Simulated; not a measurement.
# Al₂GaH₆N: a spread of methods and bases

Aim: run Al₂GaH₆N under a spread of inputs, and see what each costs and gives.

Program: an electronic-structure code, Gaussian basis. Level of theory: the settings change from run to run. These are calculated values, not measurements.

### 1 The molecule

The geometry comes from an earlier relaxation with PBE0-D4 in a triple-zeta def2 set; it is a stationary point, not always the lowest conformer.

SMILES `[NH2][Al]([AlH2])[GaH2]`, 10 atoms, charge 0, spin multiplicity 1.

Atoms are counted from 1 here; the program's logs count them from 0.

Bond lengths: N1–Al2 1.779 Å, N1–H5 1.008 Å, N1–H6 1.008 Å, Al2–Al3 2.609 Å, Al2–Ga4 2.526 Å, Al3–H7 1.597 Å, Al3–H8 1.599 Å, Ga4–H9 1.584 Å, Ga4–H10 1.584 Å. Angles: Al2–N1–H5 123.9°, Al2–N1–H6 126.2°, H5–N1–H6 109.8°, N1–Al2–Al3 114.2°, N1–Al2–Ga4 117.8°, Al3–Al2–Ga4 128.0°, Al2–Al3–H7 122.7°, Al2–Al3–H8 121.8°, H7–Al3–H8 115.6°, Al2–Ga4–H9 123.1°, Al2–Ga4–H10 123.3°, H9–Ga4–H10 113.5°.

### 2 rPW86-PBE/6-31G*

Set apart from the defaults: D4 dispersion, relativity set to none.

Contents of in.yaml:

```yaml
crystal:
  periodic: [false, false, false]
  atoms:
    - {symbol: N, position_ang: [-1.687254, 0.389409, -0.920638]}
    - {symbol: Al, position_ang: [-0.146790, 0.082743, -0.084803]}
    - {symbol: Al, position_ang: [0.297647, -2.431968, 0.448416]}
    - {symbol: Ga, position_ang: [1.326003, 2.067063, 0.436844]}
    - {symbol: H, position_ang: [-2.346739, -0.332108, -1.167562]}
    - {symbol: H, position_ang: [-2.033999, 1.286756, -1.220434]}
    - {symbol: H, position_ang: [1.690209, -2.957433, 1.026925]}
    - {symbol: H, position_ang: [-0.818882, -3.552050, 0.213397]}
    - {symbol: H, position_ang: [1.284708, 2.835192, 1.821789]}
    - {symbol: H, position_ang: [2.435087, 2.612397, -0.553946]}
basis:
  gaussian: {orbitals: "6-31G*"}
hamiltonian: {xc: {name: rPW86-PBE}, dispersion: d4, pseudopotentials: {relativity: none}}
output: {forces: true}
```

The run is started by

```sh
dft run in.yaml --threads 4 --pin off --events-out ev --progress --plain --max-ram 10444MiB
```

The log of the run, cut to the lines that bear on the results:

```text
Functional definition: rPW86-PBE
  name "rPW86-PBE"
  cite "Murray, Lee & Langreth, J. Chem. Theory Comput. 5, 2754 (2009) doi:10.1021/ct900365q"
  cite "Perdew, Burke & Ernzerhof, Phys. Rev. Lett. 77, 3865 (1996) doi:10.1103/PhysRevLett.77.3865"
  parent pbe
[...]
1252 factors; their error is unknown
[...]
mean field -67191.07967460 eV, -2469.2266342918 hartree, gradient 2.6e-5 eV, S^2 0.000000; 0 other end points of the search recorded, 0 dependent functions left out
[...]
reference -67191.07983812 eV, -2469.2266403012 hartree; 35, 35 occupied and 65, 65 virtual orbitals, 1252 factors
Total energy: -67191.30313540 eV, -2469.2348463249 hartree
Atom 0 at    -1.687254     0.389409    -0.920638 Å, force    -0.053071     0.013739    -0.031588 eV/Å
Atom 1 at    -0.146790     0.082743    -0.084803 Å, force     0.527213    -0.167956     0.297336 eV/Å
Atom 2 at     0.297647    -2.431968     0.448416 Å, force    -0.008986     0.163635    -0.033115 eV/Å
Atom 3 at     1.326003     2.067063     0.436844 Å, force    -0.152602    -0.130889    -0.059313 eV/Å
Atom 4 at    -2.346739    -0.332108    -1.167562 Å, force    -0.348366    -0.380664    -0.126467 eV/Å
Atom 5 at    -2.033999     1.286756    -1.220434 Å, force    -0.186078     0.479243    -0.161271 eV/Å
Atom 6 at     1.690209    -2.957433     1.026925 Å, force     0.125660    -0.063712     0.057059 eV/Å
Atom 7 at    -0.818882    -3.552050     0.213397 Å, force    -0.109668    -0.125272    -0.020212 eV/Å
Atom 8 at     1.284708     2.835192     1.821789 Å, force     0.023629     0.121090     0.202396 eV/Å
Atom 9 at     2.435087     2.612397    -0.553946 Å, force     0.182268     0.090787    -0.124825 eV/Å
Dipole moment:    -0.421737     0.030209    -0.223338 e Å
```

It took 3.3 s on 4 threads of Arm Neoverse V1, shared host.

Largest force 0.628 eV/Å, dipole 2.30 D.

### 3 PBE-QIDH/pcseg-2

This run has relativity set to scalar.

in.yaml, as its differences from that of step 2:

```diff
@@ -14,4 +14,3 @@
 basis:
-  gaussian: {orbitals: "6-31G*"}
-hamiltonian: {xc: {name: rPW86-PBE}, dispersion: d4, pseudopotentials: {relativity: none}}
-output: {forces: true}
+  gaussian: {orbitals: pcseg-2}
+hamiltonian: {xc: {name: PBE-QIDH}, pseudopotentials: {relativity: scalar}}
```

The command is unchanged.

The log of the run, cut to the lines that bear on the results:

```text
Functional definition: PBE-QIDH
  name "PBE-QIDH"
  cite "Brémond, Sancho-García, Pérez-Jiménez & Adamo, J. Chem. Phys. 141, 031101 (2014) doi:10.1063/1.4890314"
  cite "Perdew, Burke & Ernzerhof, Phys. Rev. Lett. 77, 3865 (1996) doi:10.1103/PhysRevLett.77.3865"
[...]
1391 factors; integrals over basis functions are off by at most 9.0e-4 eV
[...]
mean field -67560.30723406 eV, -2482.7954968308 hartree, gradient 5.1e-6 eV, S^2 0.000000; 0 other end points of the search recorded, 0 dependent functions left out
20 core orbitals not correlated: weight in the atoms' cores, before any rotation towards them, 1.000 or more for the frozen orbitals, at most 0.000 for the correlated occupied ones
reference -67560.30725486 eV, -2482.7954975950 hartree; 15, 15 occupied and 190, 190 virtual orbitals, 1391 factors
second order -16.15742377 eV of doubles, -0.00000000 eV of singles
Total energy: -67565.69306278 eV, -2482.9934223855 hartree
Relativity: scalar
```

It took 6 s on 4 threads of Arm Neoverse V1, shared host; peak memory 0.55 GiB.

### 4 RPBE/x2c-TZVPPall

Options: D3(BJ) dispersion.

in.yaml, as its differences from that of step 3:

```diff
@@ -14,3 +14,4 @@
 basis:
-  gaussian: {orbitals: pcseg-2}
-hamiltonian: {xc: {name: PBE-QIDH}, pseudopotentials: {relativity: scalar}}
+  gaussian: {orbitals: x2c-TZVPPall}
+hamiltonian: {xc: {name: RPBE}, dispersion: d3bj}
+output: {forces: true}
```

Launched as before.

The log of the run, cut to the lines that bear on the results:

```text
Functional definition: RPBE
  name "RPBE"
  cite "Hammer, Hansen & Nørskov, Phys. Rev. B 59, 7413 (1999) doi:10.1103/PhysRevB.59.7413"
  cite "Perdew, Burke & Ernzerhof, Phys. Rev. Lett. 77, 3865 (1996) doi:10.1103/PhysRevLett.77.3865"
[...]
1405 factors; their error is unknown
[...]
mean field -67700.59166439 eV, -2487.9508545570 hartree, gradient 4.9e-5 eV, S^2 0.000000; 0 other end points of the search recorded, 0 dependent functions left out
[...]
reference -67700.59172257 eV, -2487.9508566952 hartree; 35, 35 occupied and 212, 212 virtual orbitals, 1405 factors
Total energy: -67701.89481574 eV, -2487.9987444860 hartree
Relativity: scalar
Atom 0 at    -1.687254     0.389409    -0.920638 Å, force     0.001566     0.003896    -0.001194 eV/Å
Atom 1 at    -0.146790     0.082743    -0.084803 Å, force     0.451014    -0.043097     0.240890 eV/Å
Atom 2 at     0.297647    -2.431968     0.448416 Å, force    -0.035036     0.232234    -0.052046 eV/Å
Atom 3 at     1.326003     2.067063     0.436844 Å, force    -0.161341    -0.160026    -0.061628 eV/Å
Atom 4 at    -2.346739    -0.332108    -1.167562 Å, force    -0.229083    -0.235873    -0.085460 eV/Å
Atom 5 at    -2.033999     1.286756    -1.220434 Å, force    -0.126763     0.300670    -0.105686 eV/Å
Atom 6 at     1.690209    -2.957433     1.026925 Å, force     0.129700    -0.052544     0.056323 eV/Å
Atom 7 at    -0.818882    -3.552050     0.213397 Å, force    -0.110423    -0.113563    -0.022156 eV/Å
Atom 8 at     1.284708     2.835192     1.821789 Å, force     0.019755     0.037872     0.056805 eV/Å
Atom 9 at     2.435087     2.612397    -0.553946 Å, force     0.060611     0.030431    -0.025849 eV/Å
Dipole moment:    -0.362439     0.029940    -0.192026 e Å
```

Run time: 3 s. Hardware: 4 threads of Arm Neoverse V1, shared host; peak memory 0.34 GiB.

Largest force 0.513 eV/Å, dipole 1.98 D.

### 5 r2SCANh/pcseg-2

Set apart from the defaults: coordinates scaled by 1.12, density fitting with def2-universal-jkfit.

Contents of in.yaml:

```yaml
crystal:
  periodic: [false, false, false]
  atoms:
    - {symbol: N, position_ang: [-1.889725, 0.436138, -1.031114]}
    - {symbol: Al, position_ang: [-0.164404, 0.092672, -0.094979]}
    - {symbol: Al, position_ang: [0.333365, -2.723805, 0.502226]}
    - {symbol: Ga, position_ang: [1.485123, 2.315111, 0.489266]}
    - {symbol: H, position_ang: [-2.628348, -0.371960, -1.307669]}
    - {symbol: H, position_ang: [-2.278079, 1.441167, -1.366886]}
    - {symbol: H, position_ang: [1.893034, -3.312325, 1.150156]}
    - {symbol: H, position_ang: [-0.917148, -3.978296, 0.239004]}
    - {symbol: H, position_ang: [1.438873, 3.175415, 2.040404]}
    - {symbol: H, position_ang: [2.727297, 2.925884, -0.620419]}
basis:
  gaussian: {orbitals: pcseg-2, fitting: {mean_field: def2-universal-jkfit}}
hamiltonian: {xc: {name: r2SCANh}}
output: {forces: true}
```

The command is unchanged.

The log of the run, cut to the lines that bear on the results:

```text
Functional definition: r2SCANh
  name "r2SCANh"
  cite "Bursch, Neugebauer, Ehlert & Grimme, J. Chem. Phys. 156, 134105 (2022) doi:10.1063/5.0086040"
  cite "Furness, Kaplan, Ning, Perdew & Sun, J. Phys. Chem. Lett. 11, 8208 (2020) doi:10.1021/acs.jpclett.0c02405"
  cite "Furness, Kaplan, Ning, Perdew & Sun, J. Phys. Chem. Lett. 11, 9248 (2020) doi:10.1021/acs.jpclett.0c03077"
  parent r2scan
[...]
707 factors; integrals over basis functions are off by at most 1.4e0 eV
[...]
mean field -67156.19620977 eV, -2467.9446906043 hartree, gradient 2.3e-5 eV, S^2 0.000000; 0 other end points of the search recorded, 0 dependent functions left out
[...]
reference -67156.19623160 eV, -2467.9446914064 hartree; 35, 35 occupied and 190, 190 virtual orbitals, 707 factors
Total energy: -67156.19623160 eV, -2467.9446914064 hartree
Atom 0 at    -1.889725     0.436138    -1.031114 Å, force    -0.912721     0.109903    -0.500243 eV/Å
Atom 1 at    -0.164404     0.092672    -0.094979 Å, force    -1.841008     0.357123    -1.000291 eV/Å
Atom 2 at     0.333365    -2.723805     0.502226 Å, force     0.079559    -0.729626     0.129394 eV/Å
Atom 3 at     1.485123     2.315111     0.489266 Å, force     0.479597     0.566893     0.180343 eV/Å
Atom 4 at    -2.628348    -0.371960    -1.307669 Å, force     2.478262     2.810380     0.915139 eV/Å
Atom 5 at    -2.278079     1.441167    -1.366886 Å, force     1.270709    -3.467622     1.122089 eV/Å
Atom 6 at     1.893034    -3.312325     1.150156 Å, force    -1.558067     0.621197    -0.650196 eV/Å
Atom 7 at    -0.917148    -3.978296     0.239004 Å, force     1.242422     1.262867     0.260155 eV/Å
Atom 8 at     1.438873     3.175415     2.040404 Å, force     0.032563    -0.891910    -1.573989 eV/Å
Atom 9 at     2.727297     2.925884    -0.620419 Å, force    -1.271317    -0.639205     1.117598 eV/Å
Dipole moment:    -0.251306    -0.008821    -0.130454 e Å
```

Wall time 4.7 s (4 threads of Arm Neoverse V1, shared host); peak memory 0.4 GiB.

Largest force 3.860 eV/Å, dipole 1.36 D.

### 6 PBE/ANO-RCC-VTZP

Options: charge +1, multiplicity 2, high accuracy.

Contents of in.yaml:

```yaml
crystal:
  periodic: [false, false, false]
  atoms:
    - {symbol: N, position_ang: [-1.687254, 0.389409, -0.920638]}
    - {symbol: Al, position_ang: [-0.146790, 0.082743, -0.084803]}
    - {symbol: Al, position_ang: [0.297647, -2.431968, 0.448416]}
    - {symbol: Ga, position_ang: [1.326003, 2.067063, 0.436844]}
    - {symbol: H, position_ang: [-2.346739, -0.332108, -1.167562]}
    - {symbol: H, position_ang: [-2.033999, 1.286756, -1.220434]}
    - {symbol: H, position_ang: [1.690209, -2.957433, 1.026925]}
    - {symbol: H, position_ang: [-0.818882, -3.552050, 0.213397]}
    - {symbol: H, position_ang: [1.284708, 2.835192, 1.821789]}
    - {symbol: H, position_ang: [2.435087, 2.612397, -0.553946]}
basis:
  gaussian: {orbitals: ANO-RCC-VTZP}
total_charge: 1
magnetization: {spin_polarized: true, initial_magnetization: 1}
hamiltonian: {xc: {name: PBE}}
accuracy: high
```

Launched as before.

The log of the run:

```text
Functional definition: PBE
  name "PBE"
  cite "Perdew, Burke & Ernzerhof, Phys. Rev. Lett. 77, 3865 (1996) doi:10.1103/PhysRevLett.77.3865"
  parent pbe
  parameter kappa = 0.804
  parameter beta = 0.06672455060314922
  exchange = pbe_x(kappa = kappa, mu = beta*pi^2/3)
  correlation = pbe_c(beta = beta)
4210 factors; integrals over basis functions are off by at most 3.9e-9 eV
mean field evaluation 1: about -67658.4695 eV, gradient 7.4e1 eV
mean field evaluation 2: about -67491.6008 eV, gradient 1.3e2 eV
mean field evaluation 4: about -67672.5542 eV, gradient 2.9e1 eV
mean field evaluation 8: about -67679.1700 eV, gradient 1.7e0 eV
mean field evaluation 16: about -67679.1792 eV, gradient 3.7e-3 eV
mean field evaluation 32: about -67679.1792 eV, gradient 6.1e-8 eV
mean field -67679.17924152 eV, -2487.1639625305 hartree, gradient 6.1e-8 eV, S^2 0.755346; 5 other end points of the search recorded, 0 dependent functions left out
reference -67679.17925050 eV, -2487.1639628604 hartree; 35, 34 occupied and 190, 191 virtual orbitals, 4210 factors
Total energy: -67679.17925050 eV, -2487.1639628604 hartree
Relativity: scalar
```

It took 88 s on 4 threads of Arm Neoverse V1, shared host; peak memory 1.9 GiB.

⟨S²⟩ 0.755.

(Part 1 of 2 ends here.)
